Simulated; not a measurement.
# GeH3 (doublet): one geometry, many settings at distance Ge1–H3 = 1.539 Å

What do other methods and options give for GeH3 (doublet) at this geometry, and how long do they take?

Computed with an electronic-structure code, Gaussian basis. Level: the settings change from run to run.

20 further runs of the same task are left out: 13 that didn't finish, 7 set aside as unsound or not needed. Runs told in other sessions of the task aren't counted.

### Step 1. The system

The geometry derives from a PBE0/def2-TZVP stationary point (not a proven minimum). One bond is set to the value named and the two fragments are kept rigid. No spin-orbit coupling is included. The filled d shell of Ge may be among the frozen orbitals whatever the setting's name suggests.

4 atoms, charge 0, spin multiplicity 2.

Atoms are counted from 1 here; the program's logs count them from 0.

Bond lengths: Ge1–H2 1.539 Å, Ge1–H3 1.539 Å, Ge1–H4 1.539 Å. Angles: H2–Ge1–H3 111.2°, H2–Ge1–H4 111.2°, H3–Ge1–H4 111.2°.

### Step 2. MP2 on ROHF/6-31G

The input, in.yaml:

```yaml
crystal:
  periodic: [false, false, false]
  atoms:
    - {symbol: Ge, position_ang: [0.000034, -0.000003, -0.018730]}
    - {symbol: H, position_ang: [1.465006, 0.016889, 0.452573]}
    - {symbol: H, position_ang: [-0.748285, 1.261093, 0.448403]}
    - {symbol: H, position_ang: [-0.719150, -1.277779, 0.448837]}
basis:
  gaussian: {orbitals: 6-31G}
magnetization: {spin_polarized: false, initial_magnetization: 1}
correlation: {method: mp2, electrons: outside_noble_gas}
```

Launch:

```bash
$ dft run in.yaml --threads 1 --pin off --events-out ev --progress --plain --max-ram 2393MiB
```

The program printed:

```text
Functional definition: HF
  name "HF"
  cite "Fock, Z. Phys. 61, 126 (1930) doi:10.1007/BF01340294"
  parent pbe
  exchange = exact_x
  correlation = 0
346 factors; integrals over basis functions are off by at most 5.1e-4 eV
mean field evaluation 1: about -56509.7477 eV, gradient 7.6e0 eV
mean field evaluation 2: about -56509.7825 eV, gradient 7.7e0 eV
mean field evaluation 4: about -56510.1608 eV, gradient 1.3e0 eV
mean field evaluation 8: about -56510.1638 eV, gradient 3.3e-4 eV
mean field -56510.16384804 eV, -2076.7102174506 hartree, gradient 3.5e-6 eV, S^2 0.750000; 0 other end points of the search recorded, 0 dependent functions left out
mean field evaluation 16: about -56510.1823 eV, gradient 3.4e-1 eV
14 core orbitals not correlated: weight in the atoms' cores, before any rotation towards them, 0.998 or more for the frozen orbitals, at most 0.001 for the correlated occupied ones
reference -56510.16384804 eV, -2076.7102174506 hartree; 4, 3 occupied and 17, 18 virtual orbitals, 346 factors
second order -1.34373160 eV of doubles, -0.01209933 eV of singles
Total energy: -56511.51967897 eV, -2076.7600433184 hartree
```

Run time: 0.33 s. Hardware: 1 thread of Arm Neoverse V2, shared host.

### Step 3. NEVPT2(1,3)/6-31G

in.yaml, as its differences from that of step 2:

```diff
@@ -8,4 +8,4 @@
 basis:
-  gaussian: {orbitals: 6-31G}
+  gaussian: {orbitals: 6-31G, fitting: {mean_field: def2-universal-jkfit}}
 magnetization: {spin_polarized: false, initial_magnetization: 1}
-correlation: {method: mp2, electrons: outside_noble_gas}
+correlation: {method: sc_nevpt2, electrons: all, active_space: {window: {electrons: 1, orbitals: 3}}}
```

The command is unchanged.

The program printed:

```text
Functional definition: HF
  name "HF"
  cite "Fock, Z. Phys. 61, 126 (1930) doi:10.1007/BF01340294"
  parent pbe
  exchange = exact_x
  correlation = 0
320 factors; integrals over basis functions are off by at most 8.2e-2 eV
mean field evaluation 1: about -56509.7876 eV, gradient 7.6e0 eV
mean field evaluation 2: about -56510.1365 eV, gradient 2.6e0 eV
mean field evaluation 4: about -56510.1619 eV, gradient 8.2e-2 eV
mean field -56510.16197548 eV, -2076.7101486355 hartree, gradient 1.9e-6 eV, S^2 0.750000; 0 other end points of the search recorded, 0 dependent functions left out
reference -56510.16197548 eV, -2076.7101486355 hartree; 18, 17 occupied and 17, 18 virtual orbitals, 320 factors
state -56510.16197548 eV, -2076.7101486355 hartree
state -56510.16197548 eV, -2076.7101486355 hartree; corrected -56517.20455848 eV, -2076.9689587868 hartree
WARN: 2 active orbitals are nearly empty or full. The corrections depend on them more than the energy does, and are more stable in an active space without them
Total energy: -56517.20455848 eV, -2076.9689587868 hartree
```

Run time: 0.57 s. Hardware: 1 thread of Arm Neoverse V2, shared host.

From the report: 2 determinants; active occupations 1.00, 0.00, 0.00. The report marks this result as in doubt.

### Step 4. CCSD on UHF/6-31G

The input, in.yaml:

```yaml
crystal:
  periodic: [false, false, false]
  atoms:
    - {symbol: Ge, position_ang: [0.000034, -0.000003, -0.018730]}
    - {symbol: H, position_ang: [1.465006, 0.016889, 0.452573]}
    - {symbol: H, position_ang: [-0.748285, 1.261093, 0.448403]}
    - {symbol: H, position_ang: [-0.719150, -1.277779, 0.448837]}
basis:
  gaussian: {orbitals: 6-31G}
magnetization: {spin_polarized: true, initial_magnetization: 1}
correlation: {method: ccsd, electrons: outside_noble_gas}
output: {forces: true}
```

Launched as before.

The program printed:

```text
Functional definition: HF
  name "HF"
  cite "Fock, Z. Phys. 61, 126 (1930) doi:10.1007/BF01340294"
  parent pbe
  exchange = exact_x
  correlation = 0
346 factors; integrals over basis functions are off by at most 5.1e-4 eV
mean field evaluation 1: about -56509.7578 eV, gradient 5.8e0 eV
mean field evaluation 2: about -56509.7934 eV, gradient 5.8e0 eV
mean field evaluation 4: about -56510.1748 eV, gradient 1.1e0 eV
mean field evaluation 8: about -56510.1865 eV, gradient 1.7e-3 eV
mean field evaluation 16: about -56510.1822 eV, gradient 4.1e-1 eV
mean field -56510.18645842 eV, -2076.7110483670 hartree, gradient 8.6e-6 eV, S^2 0.753809; 0 other end points of the search recorded, 0 dependent functions left out
14 core orbitals not correlated: weight in the atoms' cores, before any rotation towards them, 0.998 or more for the frozen orbitals, at most 0.001 for the correlated occupied ones
reference -56510.18645842 eV, -2076.7110483670 hartree; 4, 3 occupied and 17, 18 virtual orbitals, 346 factors
second order -1.34036414 eV of doubles, -0.00000000 eV of singles
cycle   1  -1.68923902 eV  change   -3.5e-1 eV  update   5.0e-2
cycle   2  -1.86846005 eV  change   -1.8e-1 eV  update   2.1e-2
cycle   3  -1.87311319 eV  change   -4.7e-3 eV  update   4.5e-3
cycle   4  -1.87453979 eV  change   -1.4e-3 eV  update   1.5e-3
cycle   5  -1.87435285 eV  change    1.9e-4 eV  update   5.5e-4
cycle   6  -1.87443485 eV  change   -8.2e-5 eV  update   1.8e-4
cycle   7  -1.87452969 eV  change   -9.5e-5 eV  update   4.7e-5
cycle   8  -1.87449897 eV  change    3.1e-5 eV  update   1.3e-5
cycle   9  -1.87450385 eV  change   -4.9e-6 eV  update   3.8e-6
cycle  10  -1.87450374 eV  change    1.1e-7 eV  update   1.0e-6
the calculation of the forces begins
Total energy: -56512.06096217 eV, -2076.7799351089 hartree
Atom 0 at     0.000034    -0.000003    -0.018730 Å, force     0.000420    -0.000036    -0.239443 eV/Å
Atom 1 at     1.465006     0.016889     0.452573 Å, force     0.360659     0.004152     0.080465 eV/Å
Atom 2 at    -0.748285     1.261093     0.448403 Å, force    -0.184125     0.310397     0.079436 eV/Å
Atom 3 at    -0.719150    -1.277779     0.448837 Å, force    -0.176954    -0.314514     0.079542 eV/Å
Dipole moment:     0.000036    -0.000003    -0.019713 e Å
```

It took 0.69 s on 1 thread of Arm Neoverse V2, shared host.

From the report: ⟨S²⟩ of the determinant 0.754 (pure doublet: 0.75); correlation -1.8745 eV; T1 0.009; largest double amplitude 0.04.

### Step 5. NEVPT2(1,9)/6-31G*

The input, in.yaml:

```yaml
crystal:
  periodic: [false, false, false]
  atoms:
    - {symbol: Ge, position_ang: [0.000034, -0.000003, -0.018730]}
    - {symbol: H, position_ang: [1.465006, 0.016889, 0.452573]}
    - {symbol: H, position_ang: [-0.748285, 1.261093, 0.448403]}
    - {symbol: H, position_ang: [-0.719150, -1.277779, 0.448837]}
basis:
  gaussian: {orbitals: "6-31G*", point_charges: [{charge: 1.00, position_ang: [5.771, 0.880, 0.928]}]}
magnetization: {spin_polarized: false, initial_magnetization: 1}
correlation: {method: sc_nevpt2, electrons: outside_noble_gas, active_space: {window: {electrons: 1, orbitals: 9}}}
accuracy: high
```

Same command.

The program printed:

```text
Functional definition: HF
  name "HF"
  cite "Fock, Z. Phys. 61, 126 (1930) doi:10.1007/BF01340294"
  parent pbe
  exchange = exact_x
  correlation = 0
729 factors; integrals over basis functions are off by at most 2.8e-9 eV
mean field evaluation 1: about -56511.3688 eV, gradient 8.0e0 eV
mean field evaluation 2: about -56511.3867 eV, gradient 8.1e0 eV
mean field evaluation 4: about -56511.8649 eV, gradient 1.7e0 eV
mean field evaluation 8: about -56511.8705 eV, gradient 4.8e-4 eV
mean field -56511.87045371 eV, -2076.7729340521 hartree, gradient 6.4e-8 eV, S^2 0.750000; 0 other end points of the search recorded, 0 dependent functions left out
reference -56511.87045371 eV, -2076.7729340521 hartree; 18, 17 occupied and 23, 24 virtual orbitals, 729 factors
state -56511.87045371 eV, -2076.7729340522 hartree
state -56511.87045371 eV, -2076.7729340522 hartree; corrected -56513.71934460 eV, -2076.8408795391 hartree
WARN: 8 active orbitals are nearly empty or full. The corrections depend on them more than the energy does, and are more stable in an active space without them
Total energy: -56513.71934460 eV, -2076.8408795391 hartree
```

It took 2 s on 1 thread of Arm Neoverse V2, shared host.

From the report: 9 determinants; active occupations 1.00, 0.00, 0.00, 0.00, 0.00, 0.00, 0.00, 0.00, 0.00. The report marks this result as in doubt.

### Step 6. CCSDT(Q) on UHF/6-31G

The input, in.yaml:

```yaml
crystal:
  periodic: [false, false, false]
  atoms:
    - {symbol: Ge, position_ang: [0.000034, -0.000003, -0.018730]}
    - {symbol: H, position_ang: [1.465006, 0.016889, 0.452573]}
    - {symbol: H, position_ang: [-0.748285, 1.261093, 0.448403]}
    - {symbol: H, position_ang: [-0.719150, -1.277779, 0.448837]}
basis:
  gaussian: {orbitals: 6-31G, fitting: {mean_field: def2-universal-jkfit}}
magnetization: {spin_polarized: true, initial_magnetization: 1}
correlation: {method: ccsdt_q, electrons: outside_noble_gas}
scf: {lower_state_search: full}
```

The command is unchanged.

The program printed:

```text
Functional definition: HF
  name "HF"
  cite "Fock, Z. Phys. 61, 126 (1930) doi:10.1007/BF01340294"
  parent pbe
  exchange = exact_x
  correlation = 0
320 factors; integrals over basis functions are off by at most 8.2e-2 eV
mean field evaluation 1: about -56509.7985 eV, gradient 5.8e0 eV
mean field evaluation 2: about -56510.1353 eV, gradient 2.0e0 eV
mean field evaluation 4: about -56510.1807 eV, gradient 3.4e-1 eV
mean field evaluation 8: about -56509.7984 eV, gradient 5.8e0 eV
mean field evaluation 16: about -56479.3525 eV, gradient 2.7e1 eV
mean field evaluation 32: about -56510.1844 eV, gradient 7.5e-2 eV
mean field -56510.18457678 eV, -2076.7109792178 hartree, gradient 1.8e-6 eV, S^2 0.753807; 3 other end points of the search recorded, 0 dependent functions left out
14 core orbitals not correlated: weight in the atoms' cores, before any rotation towards them, 0.998 or more for the frozen orbitals, at most 0.001 for the correlated occupied ones
reference -56510.18457678 eV, -2076.7109792178 hartree; 4, 3 occupied and 17, 18 virtual orbitals, 320 factors
second order -1.33736604 eV of doubles, -0.00000000 eV of singles
cycle   1  -1.68818677 eV  change   -3.5e-1 eV  update   5.2e-2
cycle   2  -1.89603229 eV  change   -2.1e-1 eV  update   2.3e-2
cycle   3  -1.90506148 eV  change   -9.0e-3 eV  update   5.3e-3
cycle   4  -1.90715268 eV  change   -2.1e-3 eV  update   1.8e-3
cycle   5  -1.90693678 eV  change    2.2e-4 eV  update   8.0e-4
cycle   6  -1.90694234 eV  change   -5.6e-6 eV  update   2.8e-4
cycle   7  -1.90709240 eV  change   -1.5e-4 eV  update   7.4e-5
cycle   8  -1.90706767 eV  change    2.5e-5 eV  update   2.7e-5
cycle   9  -1.90706012 eV  change    7.5e-6 eV  update   9.4e-6
cycle  10  -1.90706414 eV  change   -4.0e-6 eV  update   2.1e-6
cycle  11  -1.90706449 eV  change   -3.5e-7 eV  update   6.8e-7
perturbative correction -0.00050848 eV, -0.0000186861 hartree
Total energy: -56512.09214974 eV, -2076.7810812313 hartree
```

Wall time 2 s (1 thread of Arm Neoverse V2, shared host).

From the report: ⟨S²⟩ of the determinant 0.754 (pure doublet: 0.75); correlation -1.9076 eV; T1 0.009; largest double amplitude 0.04.

[end of part 1 of 2]
